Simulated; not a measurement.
# HBrCl (doublet): one geometry, many settings at distance Cl1–H2 along a hydrogen transfer = 1.189 Å

Aim: run HBrCl (doublet) at one geometry under a spread of methods and options, and see what each costs and gives.

Program: an electronic-structure code, Gaussian basis. Level of theory: the settings change from run to run. These are calculated values, not measurements.

15 further runs of the same task are left out: 14 that didn't finish, 1 set aside as unsound or not needed.

## 1. The geometry

The geometry derives from fragments relaxed apart (PBE0/def2-TZVP) and kept rigid, so it is no stationary point. A hydrogen atom is moved between rigid fragments. No spin-orbit coupling is included. The filled d shell of Br may be among the frozen orbitals whatever the setting's name suggests; the logs give the count.

3 atoms, charge 0, spin multiplicity 2.

Atoms are counted from 1 here; the program's logs count them from 0.

Bond lengths: Cl1–H2 1.189 Å.

## 2. NEVPT2(1,2)/STO-3G

File in.yaml:

```yaml
crystal:
  periodic: [false, false, false]
  atoms:
    - {symbol: Cl, position_ang: [0.000000, 0.000000, -1.448667]}
    - {symbol: H, position_ang: [0.000000, 0.000000, -0.259667]}
    - {symbol: Br, position_ang: [0.000000, 0.000000, 1.708333]}
basis:
  gaussian: {orbitals: STO-3G}
magnetization: {spin_polarized: false, initial_magnetization: 1}
hamiltonian: {pseudopotentials: {relativity: scalar}}
correlation: {method: sc_nevpt2, electrons: all, active_space: {window: {electrons: 1, orbitals: 2}}}
```

Launch:

```
$ dft run in.yaml --threads 1 --pin off --events-out ev --progress --plain --max-ram 2393MiB
```

Output:

```text
Functional definition: HF
  name "HF"
  cite "Fock, Z. Phys. 61, 126 (1930) doi:10.1007/BF01340294"
  parent pbe
  exchange = exact_x
  correlation = 0
282 factors; integrals over basis functions are off by at most 1.5e-5 eV
mean field evaluation 1: about -82320.1915 eV, gradient 1.2e1 eV
mean field evaluation 2: about -82320.2043 eV, gradient 1.2e1 eV
mean field evaluation 4: about -82320.8918 eV, gradient 1.2e-1 eV
mean field evaluation 8: about -82320.8915 eV, gradient 7.9e-6 eV
mean field evaluation 16: about -82321.0685 eV, gradient 2.0e-2 eV
mean field evaluation 32: about -82320.8915 eV, gradient 8.2e-6 eV
mean field evaluation 64: about -82320.8915 eV, gradient 1.0e-6 eV
mean field -82321.06841595 eV, -3025.2434650619 hartree, gradient 8.1e-7 eV, S^2 0.750000; 10 other end points of the search recorded, 0 dependent functions left out
reference -82321.06841595 eV, -3025.2434650619 hartree; 27, 26 occupied and 1, 2 virtual orbitals, 282 factors
state -82321.06841595 eV, -3025.2434650619 hartree
state -82321.06841595 eV, -3025.2434650619 hartree; corrected -82321.30087736 eV, -3025.2520078612 hartree
Total energy: -82321.30087736 eV, -3025.2520078612 hartree
Relativity: scalar
```

Run time: 1.1 s. Hardware: 1 thread of Arm Neoverse V1, shared host.

From the report: 1 determinant; active occupations 1.00, 0.00.

## 3. BCCD on UHF/6-31G*

File in.yaml:

```yaml
crystal:
  periodic: [false, false, false]
  atoms:
    - {symbol: Cl, position_ang: [0.000000, 0.000000, -1.448667]}
    - {symbol: H, position_ang: [0.000000, 0.000000, -0.259667]}
    - {symbol: Br, position_ang: [0.000000, 0.000000, 1.708333]}
basis:
  gaussian: {orbitals: "6-31G*"}
magnetization: {spin_polarized: true, initial_magnetization: 1}
correlation: {method: bccd, electrons: valence}
```

Same command.

Output:

```text
Functional definition: HF
  name "HF"
  cite "Fock, Z. Phys. 61, 126 (1930) doi:10.1007/BF01340294"
  parent pbe
  exchange = exact_x
  correlation = 0
527 factors; integrals over basis functions are off by at most 7.7e-4 eV
mean field evaluation 1: about -82507.1867 eV, gradient 9.8e0 eV
mean field evaluation 2: about -82507.1985 eV, gradient 9.8e0 eV
mean field evaluation 4: about -82508.1255 eV, gradient 1.2e0 eV
mean field evaluation 8: about -82508.1494 eV, gradient 6.8e-4 eV
mean field evaluation 16: about -82508.1494 eV, gradient 6.0e-9 eV
mean field evaluation 32: about -82508.1494 eV, gradient 6.7e-5 eV
mean field evaluation 64: about -82508.1671 eV, gradient 2.2e-4 eV
mean field evaluation 96: about -82508.1670 eV, gradient 1.6e-2 eV
mean field evaluation 128: about -82508.1671 eV, gradient 1.5e-2 eV
mean field evaluation 160: about -82504.9843 eV, gradient 1.2e0 eV
mean field evaluation 192: about -82508.1639 eV, gradient 3.9e-1 eV
mean field evaluation 224: about -82505.0421 eV, gradient 1.7e0 eV
mean field -82508.16705854 eV, -3032.1192133572 hartree, gradient 2.7e-6 eV, S^2 0.756001; 10 other end points of the search recorded, 0 dependent functions left out
determinant -82508.16705854 eV, -3032.1192133572 hartree, with singles and doubles -82518.85385974 eV, -3032.5119460573 hartree
determinant -82508.14944643 eV, -3032.1185661238 hartree, with singles and doubles -82518.86574794 eV, -3032.5123829406 hartree
determinant -82504.84102158 eV, -3031.9969837532 hartree, with singles and doubles -82516.38147860 eV, -3032.4210877263 hartree
determinant -82508.16705854 eV, -3032.1192133572 hartree, with singles and doubles -82518.85305209 eV, -3032.5119163768 hartree
determinant -82508.14944643 eV, -3032.1185661238 hartree, with singles and doubles -82518.86531816 eV, -3032.5123671466 hartree
14 core orbitals not correlated: weight in the atoms' cores, before any rotation towards them, 1.000 or more for the frozen orbitals, at most 0.000 for the correlated occupied ones
reference -82508.16705854 eV, -3032.1192133572 hartree; 13, 12 occupied and 29, 30 virtual orbitals, 527 factors
second order -10.19637656 eV of doubles, -0.00000000 eV of singles
cycle   1  -10.68024325 eV  change    5.8e-3 eV  update   1.8e-3
cycle   2  -10.67896097 eV  change    1.3e-3 eV  update   4.0e-4
cycle   3  -10.67915075 eV  change   -1.9e-4 eV  update   1.1e-4
cycle   4  -10.67912691 eV  change    2.4e-5 eV  update   5.3e-5
cycle   5  -10.67914380 eV  change   -1.7e-5 eV  update   3.4e-5
cycle   6  -10.67914718 eV  change   -3.4e-6 eV  update   1.6e-5
Total energy: -82518.84620572 eV, -3032.5116647774 hartree
```

Wall time 13 s (1 thread of Arm Neoverse V1, shared host).

From the report: ⟨S²⟩ of the determinant 0.756 (pure doublet: 0.75); correlation -10.6791 eV; largest double amplitude 0.04.

## 4. BCCD on UHF/def2-mTZVP

Edit in.yaml of step 3 so:

```diff
@@ -7,4 +7,5 @@
 basis:
-  gaussian: {orbitals: "6-31G*"}
+  gaussian: {orbitals: def2-mTZVP, fitting: {mean_field: def2-universal-jkfit}}
 magnetization: {spin_polarized: true, initial_magnetization: 1}
-correlation: {method: bccd, electrons: valence}
+correlation: {method: bccd, electrons: outside_noble_gas}
+accuracy: high
```

Launched as before.

Output:

```text
Functional definition: HF
  name "HF"
  cite "Fock, Z. Phys. 61, 126 (1930) doi:10.1007/BF01340294"
  parent pbe
  exchange = exact_x
  correlation = 0
412 factors; integrals over basis functions are off by at most 2.6e-1 eV
mean field evaluation 1: about -82516.2992 eV, gradient 9.3e0 eV
mean field evaluation 2: about -82517.0698 eV, gradient 3.3e0 eV
mean field evaluation 4: about -82517.1966 eV, gradient 3.4e-1 eV
mean field evaluation 8: about -82517.1967 eV, gradient 6.1e-1 eV
mean field evaluation 16: about -82517.2345 eV, gradient 2.3e-1 eV
mean field evaluation 32: about -82517.1988 eV, gradient 1.7e-4 eV
mean field evaluation 64: about -82517.1960 eV, gradient 6.6e-1 eV
mean field evaluation 96: about -82517.2358 eV, gradient 3.1e-3 eV
mean field evaluation 128: about -82514.1946 eV, gradient 8.3e-1 eV
mean field evaluation 160: about -82513.9635 eV, gradient 4.6e-1 eV
mean field evaluation 192: about -82514.5012 eV, gradient 2.8e0 eV
mean field -82517.23584361 eV, -3032.4524850612 hartree, gradient 1.1e-8 eV, S^2 0.756636; 12 other end points of the search recorded, 0 dependent functions left out
determinant -82517.23584361 eV, -3032.4524850612 hartree, with singles and doubles -82524.93402795 eV, -3032.7353881178 hartree
determinant -82517.19875588 eV, -3032.4511221123 hartree, with singles and doubles -82524.92479818 eV, -3032.7350489301 hartree
determinant -82513.95822216 eV, -3032.3320346946 hartree, with singles and doubles -82522.46067532 eV, -3032.6444940852 hartree
determinant -82517.23584361 eV, -3032.4524850612 hartree, with singles and doubles -82524.94371933 eV, -3032.7357442693 hartree
determinant -82517.19875588 eV, -3032.4511221123 hartree, with singles and doubles -82524.93829748 eV, -3032.7355450201 hartree
determinant -82517.23584361 eV, -3032.4524850612 hartree, with singles and doubles -82524.94391686 eV, -3032.7357515285 hartree
determinant -82517.19875588 eV, -3032.4511221123 hartree, with singles and doubles -82524.93839584 eV, -3032.7355486348 hartree
19 core orbitals not correlated: weight in the atoms' cores, before any rotation towards them, 1.000 or more for the frozen orbitals, at most 0.000 for the correlated occupied ones
reference -82517.23584361 eV, -3032.4524850612 hartree; 8, 7 occupied and 34, 35 virtual orbitals, 412 factors
second order -6.93103893 eV of doubles, -0.00000000 eV of singles
cycle   1  -7.70537354 eV  change    2.7e-3 eV  update   9.7e-4
cycle   2  -7.70514549 eV  change    2.3e-4 eV  update   2.0e-4
cycle   3  -7.70514295 eV  change    2.5e-6 eV  update   9.6e-5
cycle   4  -7.70517511 eV  change   -3.2e-5 eV  update   4.0e-5
cycle   5  -7.70517636 eV  change   -1.2e-6 eV  update   2.8e-5
cycle   6  -7.70516873 eV  change    7.6e-6 eV  update   1.7e-5
cycle   7  -7.70516813 eV  change    6.0e-7 eV  update   5.3e-6
cycle   8  -7.70516856 eV  change   -4.3e-7 eV  update   8.8e-7
cycle   9  -7.70516864 eV  change   -8.2e-8 eV  update   2.7e-7
cycle  10  -7.70516861 eV  change    3.3e-8 eV  update   8.7e-8
cycle  11  -7.70516863 eV  change   -1.9e-8 eV  update   3.3e-8
cycle  12  -7.70516865 eV  change   -2.3e-8 eV  update   1.6e-8
cycle  13  -7.70516861 eV  change    3.9e-8 eV  update   4.0e-8
cycle  14  -7.70516861 eV  change  -2.1e-11 eV  update   1.0e-8
cycle  15  -7.70516861 eV  change  -2.6e-11 eV  update   2.3e-9
cycle  16  -7.70516861 eV  change   1.9e-10 eV  update  7.0e-10
Total energy: -82524.94101222 eV, -3032.7356447849 hartree
```

Run time: 13 s. Hardware: 1 thread of Arm Neoverse V1, shared host.

From the report: ⟨S²⟩ of the determinant 0.757 (pure doublet: 0.75); correlation -7.7052 eV; largest double amplitude 0.04.

## 5. CCSD(T) on UHF/6-31G*

File in.yaml:

```yaml
crystal:
  periodic: [false, false, false]
  atoms:
    - {symbol: Cl, position_ang: [0.000000, 0.000000, -1.448667]}
    - {symbol: H, position_ang: [0.000000, 0.000000, -0.259667]}
    - {symbol: Br, position_ang: [0.000000, 0.000000, 1.708333]}
basis:
  gaussian: {orbitals: "6-31G*"}
magnetization: {spin_polarized: true, initial_magnetization: 1}
correlation: {method: ccsd_t, electrons: valence}
accuracy: high
output: {forces: true}
```

Same command.

Output:

```text
Functional definition: HF
  name "HF"
  cite "Fock, Z. Phys. 61, 126 (1930) doi:10.1007/BF01340294"
  parent pbe
  exchange = exact_x
  correlation = 0
873 factors; integrals over basis functions are off by at most 4.6e-9 eV
mean field evaluation 1: about -82507.1814 eV, gradient 9.8e0 eV
mean field evaluation 2: about -82507.1984 eV, gradient 9.8e0 eV
mean field evaluation 4: about -82508.1257 eV, gradient 1.2e0 eV
mean field evaluation 8: about -82508.1495 eV, gradient 6.8e-4 eV
mean field evaluation 16: about -82507.1814 eV, gradient 9.8e0 eV
mean field evaluation 32: about -82508.1495 eV, gradient 1.5e-5 eV
mean field evaluation 64: about -82508.1671 eV, gradient 8.6e-8 eV
mean field evaluation 96: about -82508.1637 eV, gradient 7.4e-2 eV
mean field evaluation 128: about -82502.6367 eV, gradient 1.7e1 eV
mean field evaluation 160: about -82504.9528 eV, gradient 2.6e0 eV
mean field evaluation 192: about -82508.1640 eV, gradient 3.9e-1 eV
mean field evaluation 224: about -82504.9561 eV, gradient 6.1e-1 eV
mean field evaluation 256: about -82504.8415 eV, gradient 1.6e-1 eV
mean field -82508.16709728 eV, -3032.1192147805 hartree, gradient 2.8e-8 eV, S^2 0.756001; 10 other end points of the search recorded, 0 dependent functions left out
determinant -82508.16709728 eV, -3032.1192147805 hartree, with singles and doubles -82518.85392804 eV, -3032.5119485672 hartree
determinant -82508.14948634 eV, -3032.1185675906 hartree, with singles and doubles -82518.86581923 eV, -3032.5123855606 hartree
determinant -82504.84107977 eV, -3031.9969858918 hartree, with singles and doubles -82516.38155848 eV, -3032.4210906618 hartree
determinant -82508.16709728 eV, -3032.1192147805 hartree, with singles and doubles -82518.85312058 eV, -3032.5119188939 hartree
determinant -82508.14948634 eV, -3032.1185675906 hartree, with singles and doubles -82518.86538926 eV, -3032.5123697596 hartree
14 core orbitals not correlated: weight in the atoms' cores, before any rotation towards them, 1.000 or more for the frozen orbitals, at most 0.000 for the correlated occupied ones
reference -82508.14948634 eV, -3032.1185675906 hartree; 13, 12 occupied and 29, 30 virtual orbitals, 873 factors
second order -10.20259760 eV of doubles, -0.00000000 eV of singles
cycle   1  -10.71590631 eV  change   -3.4e-6 eV  update   1.2e-6
cycle   2  -10.71590791 eV  change   -1.6e-6 eV  update   5.8e-7
cycle   3  -10.71590838 eV  change   -4.6e-7 eV  update   2.6e-7
cycle   4  -10.71590819 eV  change    1.9e-7 eV  update   6.9e-8
cycle   5  -10.71590819 eV  change   -8.5e-9 eV  update   2.8e-8
cycle   6  -10.71590818 eV  change    1.7e-8 eV  update   1.7e-8
cycle   7  -10.71590813 eV  change    5.0e-8 eV  update   5.7e-8
cycle   8  -10.71590812 eV  change    6.0e-9 eV  update   1.6e-8
cycle   9  -10.71590813 eV  change   -5.7e-9 eV  update   4.1e-9
cycle  10  -10.71590813 eV  change   -2.2e-9 eV  update   1.3e-9
perturbative correction -0.14500614 eV, -0.0053288774 hartree
the calculation of the forces begins
Total energy: -82519.01040061 eV, -3032.5176988283 hartree
Atom 0 at     0.000000     0.000000    -1.448667 Å, force    -0.000000     0.000000    -4.955629 eV/Å
Atom 1 at     0.000000     0.000000    -0.259667 Å, force     0.000000    -0.000000     3.518287 eV/Å
Atom 2 at     0.000000     0.000000     1.708333 Å, force    -0.000000     0.000000     1.437342 eV/Å
Dipole moment:     0.000000    -0.000000     0.268036 e Å
```

Wall time 43 s (1 thread of Arm Neoverse V1, shared host); peak memory 0.29 GiB.

From the report: ⟨S²⟩ of the determinant 0.758 (pure doublet: 0.75); correlation -10.8609 eV; T1 0.006; largest double amplitude 0.05.

[end of part 1 of 2]
